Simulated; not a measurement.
# SrC2: stress in a strained cell

Aim: deform SrC2 (zz strain of -1 %) and compute stress, forces and field gradients with LAPW, PAW and all-electron datasets made for the crystal.

Method: DFT PBEsol, scalar-relativistic.

## Step 1: The starting structure

It takes space group I4/mmm (No. 139, tetragonal). Conventional cell: a = 4.114 Å, b = 4.114 Å, c = 6.766 Å, α = 90.00°, β = 90.00°, γ = 90.00°. Sr (site symmetry 4/mmm) is surrounded by 10 C at 2.79 to 2.97 Å. C (site symmetry 4mm) is surrounded by 1 C at 1.19 Å.

Coordinates:

```cif
data_structure
_symmetry_space_group_name_H-M 'I4/mmm'
_symmetry_Int_Tables_number 139
_cell_length_a 4.1143
_cell_length_b 4.1143
_cell_length_c 6.7660
_cell_angle_alpha 90.000
_cell_angle_beta 90.000
_cell_angle_gamma 90.000
_cell_volume 114.53
loop_
_atom_site_label
_atom_site_type_symbol
_atom_site_symmetry_multiplicity
_atom_site_Wyckoff_symbol
_atom_site_fract_x
_atom_site_fract_y
_atom_site_fract_z
_atom_site_occupancy
Sr1 Sr 2 a 0.00000 0.00000 0.00000 1
C1 C 4 e 0.00000 0.00000 0.41200 1
```

The file gives the conventional cell by its symmetry; the runs use the cell typed in the input.

Atoms are numbered in the order of the input: Sr1, C2, C3.

## Step 2: The deformed structure

Space group I4/mmm before, I4/mmm after.

## Step 3: Full-potential LAPW

Contents of input.yaml:

```yaml
crystal:
  lattice:
    - [-2.05715, 2.05715, 3.34917]
    - [2.05715, -2.05715, 3.34917]
    - [2.05715, 2.05715, -3.34917]
  atoms:
    - { symbol: Sr, position: [0.0, 0.0, 0.0] }
    - { symbol: C, position: [0.412, 0.412, 0.0] }
    - { symbol: C, position: [0.588, 0.588, 0.0] }
kpoints:
  mp_grid: { grid: [14, 14, 14] }
  band_path:
    path:
      - [0.0, 0.0, 0.0]
      - [0.0, 0.0, 0.5]
      - [0.25, 0.25, 0.25]
      - [0.0, 0.5, 0.0]
      - [0.0, 0.0, 0.0]
      - [0.5, 0.5, -0.5]
      - [0.344318643, 0.655681357, -0.344318643]
      - [-0.344318643, 0.344318643, 0.344318643]
      - [0.0, 0.0, 0.0]
    npoints: 5
scf:
  occupations: { method: fermi_dirac, width: 0.03 }
hamiltonian:
  xc: pbesol
  pseudopotentials: { kind: all_electron, lapw: { basis_error: 0.0005 } }
output:
  forces: true
  stress: true
  eigenvalues: true
```

On the command line:

```
dft run input.yaml --threads 1 --pin off --max-ram 4096MiB --backend cpu --events-out ev --progress --plain --runs-dir out
```

Log (excerpt; [...] marks lines left out):

```text
LAPW: plane waves up to 14.856 Å⁻¹, error target 5.0e-4 eV per atom; small_component_spin mean_spin; C in spheres of 0.589 Å, 6 of its electrons in bands, Dirac shells []; Sr in spheres of 0.823 Å, 28 of its electrons in bands, Dirac shells []
[...]
Pseudopotentials: kind: all_electron
Pseudopotential: Sr, LAPW, valence charge 28, Koelling and Harmon's equation, gaussian nucleus
Pseudopotential: C, LAPW, valence charge 6, Koelling and Harmon's equation, gaussian nucleus
Functional definition: PBEsol
[...]
Crystal: 3 atoms, lattice volume = 56.693 Å³
Basis set: ecut = 840.8932528624875 eV, 3167 PW (Γ), FFT grids on a1+a3, a2+a3, a3, exchange–correlation at level 2
Bands: 24, of which v1, the nominal top of the filled ones, is band 20 counted from 1 (19 counted from 0)
Symmetry: 16 space group operations
Space group: I4/mmm (ITA 139), of the structure as read, at distance tolerance 3.8e-5 Å
k-points: 244 of 2744
[...]
SCF iter   1: F=—  HF=-88535.785232 eV  |F-HF|=—  |Δ(HF+E_count)|=         —  Δρ=1.20e-1  dr2=1.08e1  ethr=2.66e-2  ⟨swp⟩=2.1  Hψ=37750  notcnv=0
[...]
the basis was enlarged: its passes take 136.3 KiB over the memory plan, 1 of 1 planned eigensolver slots
[...]
SCF iter   8: F=-88531.765354 eV  HF=-88531.765354 eV  |F-HF|=3.78e-10  |Δ(HF+E_count)|=   5.53e-8  Δρ=1.70e-6  dr2=2.80e-9  ethr=9.77e-10  ⟨swp⟩=3.0  Hψ=16106  notcnv=0
[...]
NSCF: frozen V_eff on 41 k-points
SCF converged after 8 iterations
Free energy (F): -88531.765354 eV
[...]
E sigma→0 (E₀):  -88531.765354 eV
Fermi energy:    6.512927 eV
[...]
--- Forces (eV/Å), atoms counted from 1 ---
  atom   1  Sr     0.00000000     0.00000000     0.00000000
  atom   2  C     -0.00000000    -0.00000000    -7.91945409
  atom   3  C      0.00000000    -0.00000000     7.91945409
[...]
--- Stress (GPa, compression-positive) ---
       -2.111373      -0.000000       0.000000
       -0.000000      -2.111373       0.000000
        0.000000       0.000000      25.199664
  P = ⅓ Tr σ = 6.9923 GPa (69.923 kbar)
--- Band table (eV; the first three rows and the last of 244) ---
  k-point 0: bands = ["-319.6696", "-255.3455", "-255.2700", "-242.2768", "-242.2768", "-242.2576", "-114.4812", "-114.4781", "-114.4674", "-114.4674", "-114.4580", "-27.4944", "-9.5040", "-9.5040", "-9.3825", "-7.1122", "3.3917", "3.6511", "4.4410", "4.4410", "9.3428", "9.3428", [...]
[...]
```

It took 8.4 min on 1 thread of Arm Neoverse V1, shared host; peak memory 3.3 GiB.

This run gives: pressure 6.99 GPa; gap 1.83 eV, indirect from Γ–M to X; largest force 7.919 eV/Å.

## Step 4: PAW on the default files

Contents of input.yaml:

```yaml
crystal:
  lattice:
    - [-2.05715, 2.05715, 3.34917]
    - [2.05715, -2.05715, 3.34917]
    - [2.05715, 2.05715, -3.34917]
  atoms:
    - { symbol: Sr, position: [0.0, 0.0, 0.0] }
    - { symbol: C, position: [0.412, 0.412, 0.0] }
    - { symbol: C, position: [0.588, 0.588, 0.0] }
kpoints:
  mp_grid: { grid: [14, 14, 14] }
scf:
  occupations: { method: fermi_dirac, width: 0.03 }
hamiltonian:
  xc: pbesol
  pseudopotentials: { kind: paw }
output:
  forces: true
  stress: true
  eigenvalues: true
  efg: { contact_densities: true }
```

On the command line:

```
dft run input.yaml --threads 1 --pin off --max-ram 4096MiB --backend cpu --events-out ev --progress --plain --runs-dir out
```

Log:

```text
Sr: output.efg is read without spin–orbit coupling, which moves field gradients at and beside such atoms by some per cent and up to a factor of two; PAW files take it under magnetization.noncollinear and magnetization.spin_orbit
Engine: dft
Pseudopotentials: kind: paw
Pseudopotential: Sr, paw, valence charge 10, recommended cutoff 420 eV (normal)
Pseudopotential: C, paw, valence charge 4, recommended cutoff 420 eV (normal)
[... 1 set-up line as earlier in the session ...]
  exchange = pbesol_x
  correlation = pbesol_c
Crystal: 3 atoms, lattice volume = 56.693 Å³
Basis set: ecut = 420 eV, 1095 PW (Γ), exchange–correlation on 60×60×60 points (8 copies of the dense FFT grid, shifted against one another)
Bands: 13, of which v1, the nominal top of the filled ones, is band 9 counted from 1 (8 counted from 0)
[... 2 set-up lines as earlier in the session ...]
k-points: 244 of 2744
Non-local potential: Sr, projectors of the file, l = 0: 3, l = 1: 2, l = 2: 2
Non-local potential: C, projectors of the file, l = 0: 2, l = 1: 2, l = 2: 1
PAW form: soft (Blöchl's): semilocal exchange-correlation on the pseudo side does not see the compensation charge
PAW frozen core: Sr, regenerated for the run's functional, and the local potential with it (the file was generated under x = pbe(κ = 0.804, μ = 0.2195149727645171), c = pbe(β = 0.06672455060314922))
PAW frozen core: C, regenerated for the run's functional, and the local potential with it (the file was generated under x = pbe(κ = 0.804, μ = 0.2195149727645171), c = pbe(β = 0.06672455060314922))
PAW one-centre angular grid: Sr, 110 points (default); XC on 64 Gauss nodes
PAW one-centre angular grid: C, 110 points (default); XC on 64 Gauss nodes
Initial density: superposition of atomic densities (neutral atoms: chi_scale 0, normalization atom), corrected by the library's trained network
Initial wavefunctions: pseudopotential atomic-orbital guess
Functional: x = pbesol(κ = 0.804, μ = 0.12345679012345678), c = pbesol(β = 0.046)
SCF iter   1: F=—  HF=-3985.009028 eV  |F-HF|=—  |Δ(HF+E_count)|=         —  Δρ=5.69e-3  dr2=2.29e-2  ethr=1.77e-3  ⟨swp⟩=7.7  Hψ=23476  notcnv=0
preconditioner: auto → none  [insulator: Δε(μ)=1.713 eV  Ē_g=13.933 eV  σ=0.030 eV  W_gap=1.00  n_scr=14 (ndim 8)  ℏωp=19.7 eV  f_vac=0.000  D(μ)=0.00/eV (n_scr^D=0)  ε∞_Penn≈3.0]
SCF iter   2: F=—  HF=-3985.003698 eV  |F-HF|=—  |Δ(HF+E_count)|=   5.33e-3  Δρ=1.43e-3  dr2=8.43e-4  ethr=1.27e-4  ⟨swp⟩=2.1  Hψ=7080  notcnv=0
SCF iter   3: F=—  HF=-3985.004014 eV  |F-HF|=—  |Δ(HF+E_count)|=   3.16e-4  Δρ=6.14e-4  dr2=1.31e-4  ethr=4.69e-6  ⟨swp⟩=2.5  Hψ=5050  notcnv=0
SCF iter   4: F=—  HF=-3985.004196 eV  |F-HF|=—  |Δ(HF+E_count)|=   1.83e-4  Δρ=2.39e-4  dr2=1.69e-5  ethr=7.26e-7  ⟨swp⟩=2.2  Hψ=4160  notcnv=0
SCF iter   5: F=—  HF=-3985.004228 eV  |F-HF|=—  |Δ(HF+E_count)|=   3.15e-5  Δρ=5.18e-5  dr2=7.76e-7  ethr=9.39e-8  ⟨swp⟩=2.1  Hψ=4241  notcnv=0
SCF iter   6: F=-3985.004230 eV  HF=-3985.004230 eV  |F-HF|=1.47e-9  |Δ(HF+E_count)|=   1.80e-6  Δρ=8.10e-6  dr2=3.44e-8  ethr=5.56e-10  ⟨swp⟩=7.7  Hψ=17917  notcnv=0
SCF 1 converged in 6 iterations: F = -3985.004230 eV  dr2 = 3.44e-8
SCF converged after 6 iterations
Free energy (F): -3985.004230 eV
Harris-Foulkes:  -3985.004230 eV  (|F-HF|=1.47e-9)
Internal energy: -3985.004230 eV  (E = F + TS)
E sigma→0 (E₀):  -3985.004230 eV
Fermi energy:    5.580532 eV
--- Per-component energies (eV) ---
  E_band       = -112.817092
  E_kinetic    = 421.810269
  E_local      = -922.473404  (includes V_loc(G=0)·N_el)
  E_nonlocal   = 261.518521
  E_hartree    = 229.993200
  E_xc         = -265.973716
  E_vxc        = -278.521353  (∫ρ·V_xc dr)
  E_paw        = -2835.142248  (= ΣΔE_a)
  E_vpaw       = -55.137395  (= ΣTr[D̂ρ^β])
  E_aug_tail   = 0.000015  (compensation charges beyond the density's cutoff)
  E_ewald      = -874.913414
  E_core_change = 0.176548  (= ΣΔE_core)
  E_smearing   = -0.000000  (= −TS)
  E_closure    = -0.000000  (closes the sum)
  Σ components = -3985.004230   (vs F -3985.004230, Δ=0.00e0)
--- Forces (eV/Å), atoms counted from 1 ---
  atom   1  Sr     0.00000000     0.00000000    -0.00000000
  atom   2  C      0.00000000     0.00000000    -7.94509503
  atom   3  C     -0.00000000     0.00000000     7.94509503
  max |Σ_I F_I| component: 8.88e-16 eV/Å
--- Stress (GPa, compression-positive) ---
       -2.119875      -0.000000       0.000000
       -0.000000      -2.119875      -0.000000
        0.000000       0.000000      25.290595
  P = ⅓ Tr σ = 7.0169 GPa (70.169 kbar)
--- PAW observables at the nuclei: V_zz in 10²¹ V/m², potentials from the cell's mean, atoms counted from 1 ---
  atom   1  Sr V_zz =    -7.967128   η = 0.0000   by run symmetry: allowed
            electrostatic potential = -5506.786534 V   contact ρ = 400381.396606 e/Å³
  atom   2  C  V_zz =    -7.171349   η = 0.0000   by run symmetry: allowed
            electrostatic potential = -415.240618 V   contact ρ = 863.735847 e/Å³
  atom   3  C  V_zz =    -7.171349   η = 0.0000   by run symmetry: allowed
            electrostatic potential = -415.240618 V   contact ρ = 863.735847 e/Å³
--- Band table (eV; the first three rows and the last of 244) ---
  k-point 0: bands = ["-28.4290", "-10.4385", "-10.4385", "-10.3167", "-8.0442", "2.4601", "2.7180", "3.5060", "3.5060", "8.4089", "8.4089", "9.2638", "9.9844"]
  k-point 1: bands = ["-28.4278", "-10.4727", "-10.4458", "-10.3201", "-7.9938", "2.4157", "2.6753", "3.4455", "3.4769", "8.2582", "8.6089", "9.4414", "10.1650"]
  k-point 2: bands = ["-28.4242", "-10.5520", "-10.4661", "-10.3298", "-7.8801", "2.2797", "2.5715", "3.3838", "3.4066", "7.8884", "9.1757", "9.9441", "10.5332"]
  k-point 243: bands = ["-28.4150", "-10.5430", "-10.4934", "-10.4934", "-7.9197", "1.3647", "3.1746", "3.1746", "4.5932", "7.9427", "10.6496", "12.0118", "12.2514"]
```

Wall time 12 s (1 thread of Arm Neoverse V1, shared host); peak memory 0.45 GiB.

Result: pressure 7.02 GPa; gap on the k mesh 1.83 eV; largest force 7.945 eV/Å; Vzz Sr1 -7.97 (η = 0.00), C2 -7.17 (η = 0.00) (10²¹ V/m²).

## Step 5: Datasets made for this crystal

Edit input.yaml of step 4 so:

```diff
@@ -15,3 +15,3 @@
   xc: pbesol
-  pseudopotentials: { kind: paw }
+  pseudopotentials: { kind: all_electron, datasets: crystal }
 output:
```

On the command line:

```
dft run input.yaml --threads 1 --pin off --max-ram 4096MiB --backend cpu --events-out ev --progress --plain --runs-dir out
```

Log (excerpt; [...] marks lines left out):

```text
[...]
band count auto-derived: 14 (N_el = 18.0; filled up to band 9; 13 by the electrons, moments and atoms)
Sr: output.efg is read without spin–orbit coupling, which moves field gradients at and beside such atoms by some per cent and up to a factor of two; PAW files take it under magnetization.noncollinear and magnetization.spin_orbit
[...]
[... 1 set-up line as earlier in the session ...]
Pseudopotential: Sr, paw, valence charge 10, recommended cutoff 840 eV (normal), Koelling and Harmon's equation, gaussian nucleus
Pseudopotential: C, paw, valence charge 4, recommended cutoff 840 eV (normal), Koelling and Harmon's equation, gaussian nucleus
[... 1 set-up line as earlier in the session ...]
[...]
Crystal: 3 atoms, lattice volume = 56.693 Å³
Basis set: ecut = 840 eV, 3167 PW (Γ), exchange–correlation on 90×90×90 points (8 copies of the dense FFT grid, shifted against one another)
[...]
  atom   3  C     -0.00000000     0.00000000     7.92026364
[...]
--- Stress (GPa, compression-positive) ---
       -2.113248      -0.000000       0.000000
       -0.000000      -2.113248      -0.000000
        0.000000       0.000000      25.201671
  P = ⅓ Tr σ = 6.9917 GPa (69.917 kbar)
--- PAW observables at the nuclei: V_zz in 10²¹ V/m², potentials from the cell's mean, atoms counted from 1 ---
  atom   1  Sr V_zz =    -7.830629   η = 0.0000   by run symmetry: allowed
            electrostatic potential = -5504.890318 V   contact ρ = 400447.681522 e/Å³
  atom   2  C  V_zz =    -7.352193   η = 0.0000   by run symmetry: allowed
            electrostatic potential = -414.359797 V   contact ρ = 863.871526 e/Å³
  atom   3  C  V_zz =    -7.352193   η = 0.0000   by run symmetry: allowed
            electrostatic potential = -414.359797 V   contact ρ = 863.871526 e/Å³
--- Band table (eV; the first three rows and the last of 244) ---
  k-point 0: bands = ["-27.4944", "-9.5040", "-9.5040", "-9.3825", "-7.1123", "3.3917", "3.6511", "4.4410", "4.4410", "9.3428", "9.3428", "10.1978"]
[...]
```

Run time: 1.8 min. Hardware: 1 thread of Arm Neoverse V1, shared host; peak memory 2 GiB.

This run gives: pressure 6.99 GPa; gap on the k mesh 1.83 eV; largest force 7.920 eV/Å; Vzz Sr1 -7.83 (η = 0.00), C2 -7.35 (η = 0.00) (10²¹ V/m²).

## Step 6: Stress and forces compared

Stress (GPa, compression positive):

```
          method     xx     yy     zz    yz    xz    xy
            LAPW  -2.11  -2.11  25.20  0.00  0.00  0.00
             PAW  -2.12  -2.12  25.29  0.00  0.00  0.00
crystal datasets  -2.11  -2.11  25.20  0.00  0.00  0.00
```

Forces (eV/Å):

```
atom  LAPW x  LAPW y  LAPW z  PAW x  PAW y   PAW z  crystal datasets x  crystal datasets y  crystal datasets z
 Sr1   0.000   0.000   0.000  0.000  0.000   0.000               0.000               0.000               0.000
  C2   0.000   0.000  -7.919  0.000  0.000  -7.945               0.000               0.000              -7.920
  C3   0.000   0.000   7.919  0.000  0.000   7.945               0.000               0.000               7.920
```

| method | pressure (GPa) | gap on the k mesh (eV) | largest force (eV/Å) | Vzz Sr1 (10²¹ V/m²) | Vzz C2 (10²¹ V/m²) | SCF cycles, by the record's count |
| --- | --- | --- | --- | --- | --- | --- |
| LAPW | 6.99 | 1.83 | 7.919 | – | – | 8 |
| PAW | 7.02 | 1.83 | 7.945 | -7.97 | -7.17 | 6 |
| crystal datasets | 6.99 | 1.83 | 7.920 | -7.83 | -7.35 | 8 |

## Step 7: What came out

```
                                 quantity                                           value
                                 pressure  LAPW 6.99, PAW 7.02, crystal datasets 6.99 GPa
largest shear or deviatoric stress (LAPW)                                       18.21 GPa
```

**Reading.** The largest part of the stress beyond the pressure is 18.21 GPa in size, in the zz component; the atoms are carried along and not relaxed. No run of the undeformed cell stands beside it, so pressure and stress hold what the given cell had before the change, as far as its symmetry allows. PAW: stress within 0.10 GPa of LAPW, forces within 26 meV/Å. Crystal datasets: stress within 0.01 GPa of LAPW, forces within 1 meV/Å.
